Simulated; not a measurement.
# CH₄AlClGaN: single points with varied inputs

Aim: run CH₄AlClGaN under a spread of inputs, and see what each costs and gives.

Program: an electronic-structure code, Gaussian basis. Level of theory: the settings change from run to run. These are calculated values, not measurements.

## 1. The relaxed structure

An earlier PBE0-D4 in a triple-zeta def2 set relaxation fixed the geometry.

SMILES `[CH3][Ga]1[NH][Al]1[Cl]`, 9 atoms, charge 0, spin multiplicity 1.

Atoms are counted from 1 here; the program's logs count them from 0.

Bond lengths: C1–Ga2 1.959 Å, C1–H6 1.093 Å, C1–H7 1.092 Å, C1–H8 1.091 Å, Ga2–N3 1.907 Å, Ga2–Al4 2.351 Å, N3–Al4 1.765 Å, N3–H9 1.012 Å, Al4–Cl5 2.099 Å. Angles: Ga2–C1–H6 109.5°, Ga2–C1–H7 110.0°, Ga2–C1–H8 111.2°, H6–C1–H7 108.7°, H6–C1–H8 108.2°, H7–C1–H8 109.3°, C1–Ga2–N3 129.1°, C1–Ga2–Al4 176.7°, N3–Ga2–Al4 47.6°, Ga2–N3–Al4 79.5°, Ga2–N3–H9 134.1°, Al4–N3–H9 146.4°, Ga2–Al4–N3 52.9°, Ga2–Al4–Cl5 171.7°, N3–Al4–Cl5 135.4°.

## 2. CCSD/cc-pVTZ-DK

Options: finite nuclei.

File in.yaml:

```yaml
crystal:
  periodic: [false, false, false]
  atoms:
    - {symbol: C, position_ang: [-1.079320, -1.626172, -0.528702]}
    - {symbol: Ga, position_ang: [-0.207075, 0.122292, -0.381460]}
    - {symbol: N, position_ang: [0.974649, 0.768446, 0.969233]}
    - {symbol: Al, position_ang: [0.906797, 2.173094, -0.096867]}
    - {symbol: Cl, position_ang: [1.765369, 4.088128, -0.102044]}
    - {symbol: H, position_ang: [-0.491531, -2.272359, -1.184917]}
    - {symbol: H, position_ang: [-1.144193, -2.094317, 0.455523]}
    - {symbol: H, position_ang: [-2.080775, -1.532477, -0.950159]}
    - {symbol: H, position_ang: [1.356070, 0.373356, 1.819383]}
basis:
  gaussian: {orbitals: cc-pVTZ-DK, nuclear_model: gaussian}
hamiltonian: {xc: {name: HF}}
correlation: {method: ccsd}
```

Run with:

```console
$ dft run in.yaml --threads 2 --pin off --events-out ev --progress --plain --max-ram 22528MiB --backend cuda --devices 0, --max-vram 18GiB
```

What it wrote:

```text
Functional definition: HF
  name "HF"
  cite "Fock, Z. Phys. 61, 126 (1930) doi:10.1007/BF01340294"
  parent pbe
  exchange = exact_x
  correlation = 0
1355 factors; integrals over basis functions are off by at most 1.2e-3 eV
mean field evaluation 1: about -74560.8751 eV, gradient 5.1e1 eV
mean field evaluation 2: about -74561.0199 eV, gradient 5.1e1 eV
mean field evaluation 4: about -74567.1842 eV, gradient 5.7e0 eV
mean field evaluation 8: about -74567.3422 eV, gradient 5.2e-1 eV
mean field evaluation 16: about -74560.8758 eV, gradient 5.1e1 eV
mean field -74567.34497087 eV, -2740.2993841177 hartree, gradient 9.4e-6 eV, S^2 0.000000; 0 other end points of the search recorded, 0 dependent functions left out
21 core orbitals not correlated: weight in the atoms' cores, before any rotation towards them, 1.000 or more for the frozen orbitals, at most 0.000 for the correlated occupied ones
reference -74567.34497087 eV, -2740.2993841177 hartree; 18, 18 occupied and 188, 188 virtual orbitals, 1355 factors
second order -22.00024663 eV of doubles, -0.00000000 eV of singles
cycle   1  -22.17182163 eV  change   -1.7e-1 eV  update   1.2e-1
cycle   2  -22.79547876 eV  change   -6.2e-1 eV  update   3.9e-2
cycle   3  -22.93699769 eV  change   -1.4e-1 eV  update   2.1e-2
cycle   4  -22.92469236 eV  change    1.2e-2 eV  update   5.5e-3
cycle   5  -22.92291732 eV  change    1.8e-3 eV  update   2.9e-3
cycle   6  -22.92338777 eV  change   -4.7e-4 eV  update   9.5e-4
cycle   7  -22.92298805 eV  change    4.0e-4 eV  update   3.8e-4
cycle   8  -22.92304329 eV  change   -5.5e-5 eV  update   1.2e-4
cycle   9  -22.92307264 eV  change   -2.9e-5 eV  update   3.9e-5
Total energy: -74590.26804351 eV, -2741.1417914993 hartree
Relativity: scalar
```

It took 2.1 s on 1 × H100 (card shared with other runs) with 2 threads of AMD EPYC 7R13, shared host; peak host memory 0.82 GiB.

T1 0.014.

## 3. r2SCAN/ANO-RCC-VTZP

This run has a point charge of 1.00 e beside it, high accuracy.

Edit in.yaml of step 2 so:

```diff
@@ -13,4 +13,5 @@
 basis:
-  gaussian: {orbitals: cc-pVTZ-DK, nuclear_model: gaussian}
-hamiltonian: {xc: {name: HF}}
-correlation: {method: ccsd}
+  gaussian: {orbitals: ANO-RCC-VTZP, point_charges: [{charge: 1.00, position_ang: [4.636, 0.513, -0.449]}]}
+hamiltonian: {xc: {name: r2SCAN}}
+accuracy: high
+output: {forces: true}
```

Run with:

```console
$ dft run in.yaml --threads 2 --pin off --events-out ev --progress --plain --max-ram 22528MiB --backend cpu
```

What it wrote:

```text
Functional definition: r2SCAN
  name "r2SCAN"
  cite "Furness, Kaplan, Ning, Perdew & Sun, J. Phys. Chem. Lett. 11, 8208 (2020) doi:10.1021/acs.jpclett.0c02405"
  cite "Furness, Kaplan, Ning, Perdew & Sun, J. Phys. Chem. Lett. 11, 9248 (2020) doi:10.1021/acs.jpclett.0c03077"
  parent r2scan
  parameter k0 = 0.174
  parameter k1 = 0.065
  parameter a1 = 4.9479
  exchange = r2scan_x(k0 = k0, k1 = k1, a1 = a1)
  correlation = r2scan_c
4171 factors; integrals over basis functions are off by at most 4.2e-9 eV
mean field evaluation 1: about -74640.1274 eV, gradient 1.0e2 eV
mean field evaluation 2: about -74544.0529 eV, gradient 1.8e2 eV
mean field evaluation 4: about -74659.5561 eV, gradient 2.6e1 eV
mean field evaluation 8: about -74660.9560 eV, gradient 4.3e-1 eV
mean field evaluation 16: about -74660.9551 eV, gradient 3.3e-4 eV
mean field -74660.95509794 eV, -2743.7394928361 hartree, gradient 4.4e-8 eV, S^2 0.000000; 0 other end points of the search recorded, 0 dependent functions left out
the calculation of the forces begins
reference -74660.95510001 eV, -2743.7394929122 hartree; 39, 39 occupied and 188, 188 virtual orbitals, 4171 factors
Total energy: -74660.95510001 eV, -2743.7394929122 hartree
Relativity: scalar
Atom 0 at    -1.079320    -1.626172    -0.528702 Å, force     0.097033     0.115649     0.042305 eV/Å
Atom 1 at    -0.207075     0.122292    -0.381460 Å, force    -0.403020    -0.326341    -0.294266 eV/Å
Atom 2 at     0.974649     0.768446     0.969233 Å, force     0.867269    -0.132210     0.057865 eV/Å
Atom 3 at     0.906797     2.173094    -0.096867 Å, force    -0.386391     0.281483    -0.168212 eV/Å
Atom 4 at     1.765369     4.088128    -0.102044 Å, force     0.162625    -0.112946     0.005919 eV/Å
Atom 5 at    -0.491531    -2.272359    -1.184917 Å, force    -0.018041     0.036574     0.002474 eV/Å
Atom 6 at    -1.144193    -2.094317     0.455523 Å, force     0.010428     0.052848    -0.019313 eV/Å
Atom 7 at    -2.080775    -1.532477    -0.950159 Å, force     0.070577     0.042654     0.012855 eV/Å
Atom 8 at     1.356070     0.373356     1.819383 Å, force    -0.205530    -0.036643     0.292048 eV/Å
Dipole moment:    -0.696808    -0.496548     0.066615 e Å
```

It took 4.3 min on 2 threads of AMD EPYC 7R13, shared host; peak memory 1.8 GiB.

Largest force 0.879 eV/Å, dipole 4.12 D.

## 4. PBE0/def2-TZVP

Set apart from the defaults: high accuracy.

Edit in.yaml of step 3 so:

```diff
@@ -13,4 +13,4 @@
 basis:
-  gaussian: {orbitals: ANO-RCC-VTZP, point_charges: [{charge: 1.00, position_ang: [4.636, 0.513, -0.449]}]}
-hamiltonian: {xc: {name: r2SCAN}}
+  gaussian: {orbitals: def2-TZVP}
+hamiltonian: {xc: {name: PBE0}}
 accuracy: high
```

The command is unchanged.

What it wrote:

```text
Functional definition: PBE0
  name "PBE0"
  cite "Adamo & Barone, J. Chem. Phys. 110, 6158 (1999) doi:10.1063/1.478522"
  cite "Perdew, Burke & Ernzerhof, Phys. Rev. Lett. 77, 3865 (1996) doi:10.1103/PhysRevLett.77.3865"
  parent pbe
  parameter a = 0.25
  parameter kappa = 0.804
  parameter beta = 0.06672455060314922
  exchange = (1 - a)*pbe_x(kappa = kappa, mu = beta*pi^2/3) + a*exact_x
  correlation = pbe_c(beta = beta)
3520 factors; integrals over basis functions are off by at most 1.4e-8 eV
mean field evaluation 1: about -74060.2128 eV, gradient 9.0e1 eV
mean field evaluation 2: about -74005.0336 eV, gradient 1.5e2 eV
mean field evaluation 4: about -74076.2726 eV, gradient 1.5e1 eV
mean field evaluation 8: about -74076.8898 eV, gradient 1.4e0 eV
mean field evaluation 16: about -74076.8954 eV, gradient 7.2e-4 eV
mean field -74076.89537094 eV, -2722.2756937588 hartree, gradient 5.8e-8 eV, S^2 0.000000; 0 other end points of the search recorded, 0 dependent functions left out
the calculation of the forces begins
reference -74076.89537400 eV, -2722.2756938714 hartree; 39, 39 occupied and 169, 169 virtual orbitals, 3520 factors
Total energy: -74076.89537400 eV, -2722.2756938714 hartree
Atom 0 at    -1.079320    -1.626172    -0.528702 Å, force    -0.007792    -0.010791    -0.003503 eV/Å
Atom 1 at    -0.207075     0.122292    -0.381460 Å, force    -0.007320    -0.007481    -0.002768 eV/Å
Atom 2 at     0.974649     0.768446     0.969233 Å, force     0.004969    -0.006731     0.011089 eV/Å
Atom 3 at     0.906797     2.173094    -0.096867 Å, force     0.003254     0.012464    -0.003944 eV/Å
Atom 4 at     1.765369     4.088128    -0.102044 Å, force     0.006668     0.018634    -0.002718 eV/Å
Atom 5 at    -0.491531    -2.272359    -1.184917 Å, force    -0.000696    -0.001859    -0.000366 eV/Å
Atom 6 at    -1.144193    -2.094317     0.455523 Å, force    -0.002843    -0.003275    -0.001701 eV/Å
Atom 7 at    -2.080775    -1.532477    -0.950159 Å, force     0.000025    -0.001346    -0.000821 eV/Å
Atom 8 at     1.356070     0.373356     1.819383 Å, force     0.003736     0.000385     0.004731 eV/Å
Dipole moment:    -0.203364    -0.513214     0.038096 e Å
```

It took 20 s on 2 threads of AMD EPYC 7R13, shared host; peak memory 1.2 GiB.

Largest force 0.020 eV/Å, dipole 2.66 D.

## 5. HF/def2-SVPD

This run has multiplicity 3, restricted open-shell orbitals, high accuracy.

Edit in.yaml of step 4 so:

```diff
@@ -13,4 +13,5 @@
 basis:
-  gaussian: {orbitals: def2-TZVP}
-hamiltonian: {xc: {name: PBE0}}
+  gaussian: {orbitals: def2-SVPD}
+magnetization: {spin_polarized: false, initial_magnetization: 2}
+hamiltonian: {xc: {name: HF}}
 accuracy: high
```

The command is unchanged.

What it wrote:

```text
Functional definition: HF
  name "HF"
  cite "Fock, Z. Phys. 61, 126 (1930) doi:10.1007/BF01340294"
  parent pbe
  exchange = exact_x
  correlation = 0
3077 factors; integrals over basis functions are off by at most 6.7e-9 eV
mean field evaluation 1: about -73975.6485 eV, gradient 4.2e1 eV
mean field evaluation 2: about -73975.7196 eV, gradient 4.2e1 eV
mean field evaluation 4: about -73981.1797 eV, gradient 5.2e0 eV
mean field evaluation 8: about -73981.4160 eV, gradient 5.5e-1 eV
mean field evaluation 16: about -73981.4208 eV, gradient 2.7e-3 eV
mean field evaluation 32: about -73981.6400 eV, gradient 2.7e-1 eV
mean field evaluation 64: about -73981.6087 eV, gradient 2.7e-1 eV
mean field evaluation 96: about -73981.5972 eV, gradient 6.8e-1 eV
mean field evaluation 128: about -73981.5397 eV, gradient 4.5e-1 eV
mean field evaluation 160: about -73979.5327 eV, gradient 1.3e0 eV
mean field evaluation 192: about -73981.4446 eV, gradient 6.3e0 eV
mean field evaluation 224: about -73979.5042 eV, gradient 1.5e1 eV
mean field evaluation 256: about -73981.4208 eV, gradient 2.6e-3 eV
mean field evaluation 288: about -73981.4519 eV, gradient 5.3e-1 eV
mean field -73981.64479962 eV, -2718.7752998262 hartree, gradient 5.4e-8 eV, S^2 2.000000; 4 other end points of the search recorded, 0 dependent functions left out
the calculation of the forces begins
reference -73981.64479962 eV, -2718.7752998262 hartree; 40, 38 occupied and 121, 123 virtual orbitals, 3077 factors
Total energy: -73981.64479962 eV, -2718.7752998262 hartree
Atom 0 at    -1.079320    -1.626172    -0.528702 Å, force    -0.317864    -0.084536    -0.736958 eV/Å
Atom 1 at    -0.207075     0.122292    -0.381460 Å, force    -0.069816    -1.472200     0.863032 eV/Å
Atom 2 at     0.974649     0.768446     0.969233 Å, force     0.103316     0.730123    -0.399256 eV/Å
Atom 3 at     0.906797     2.173094    -0.096867 Å, force     0.862549     0.545975     1.117619 eV/Å
Atom 4 at     1.765369     4.088128    -0.102044 Å, force    -0.109832     0.031755    -0.243707 eV/Å
Atom 5 at    -0.491531    -2.272359    -1.184917 Å, force    -0.070834     0.011323     0.081663 eV/Å
Atom 6 at    -1.144193    -2.094317     0.455523 Å, force     0.035882     0.212556     0.030154 eV/Å
Atom 7 at    -2.080775    -1.532477    -0.950159 Å, force    -0.000958    -0.144022     0.067792 eV/Å
Atom 8 at     1.356070     0.373356     1.819383 Å, force    -0.432442     0.169027    -0.780340 eV/Å
Dipole moment:    -0.227871    -0.433378    -0.067028 e Å
```

Wall time 45 s (2 threads of AMD EPYC 7R13, shared host); peak memory 1 GiB.

Largest force 1.708 eV/Å, dipole 2.37 D.

## 6. revPBE/aug-pcseg-2

Set apart from the defaults: D3(BJ) with three-body dispersion.

Edit in.yaml of step 5 so:

```diff
@@ -13,6 +13,3 @@
 basis:
-  gaussian: {orbitals: def2-SVPD}
-magnetization: {spin_polarized: false, initial_magnetization: 2}
-hamiltonian: {xc: {name: HF}}
-accuracy: high
-output: {forces: true}
+  gaussian: {orbitals: aug-pcseg-2}
+hamiltonian: {xc: {name: revPBE}, dispersion: d3bjatm}
```

Run with:

```console
$ dft run in.yaml --threads 2 --pin off --events-out ev --progress --plain --max-ram 22528MiB --backend cuda --devices 0, --max-vram 18GiB
```

What it wrote:

```text
Functional definition: revPBE
  name "revPBE"
  cite "Zhang & Yang, Phys. Rev. Lett. 80, 890 (1998) doi:10.1103/PhysRevLett.80.890"
  cite "Perdew, Burke & Ernzerhof, Phys. Rev. Lett. 77, 3865 (1996) doi:10.1103/PhysRevLett.77.3865"
  parameter kappa = 1.245
  parameter beta = 0.06672455060314922
  exchange = pbe_x(kappa = kappa, mu = beta*pi^2/3)
  correlation = pbe_c(beta = beta)
1707 factors; their error is unknown
mean field evaluation 1: about -74060.0009 eV, gradient 1.1e2 eV
mean field evaluation 2: about -73914.8876 eV, gradient 2.0e2 eV
mean field evaluation 4: about -74084.7485 eV, gradient 3.5e1 eV
mean field evaluation 8: about -74087.4853 eV, gradient 5.5e-1 eV
mean field evaluation 16: about -74087.4296 eV, gradient 2.4e-3 eV
mean field -74087.42960309 eV, -2722.6628196499 hartree, gradient 2.9e-5 eV, S^2 0.000000; 0 other end points of the search recorded, 0 dependent functions left out
reference -74087.42969790 eV, -2722.6628231345 hartree; 39, 39 occupied and 304, 304 virtual orbitals, 1707 factors
Total energy: -74087.85153012 eV, -2722.6783251823 hartree
```

It took 4.7 s on 1 × H100 (card shared with other runs) with 2 threads of AMD EPYC 7R13, shared host; peak host memory 0.88 GiB.

(Continued in part 2 of 2.)
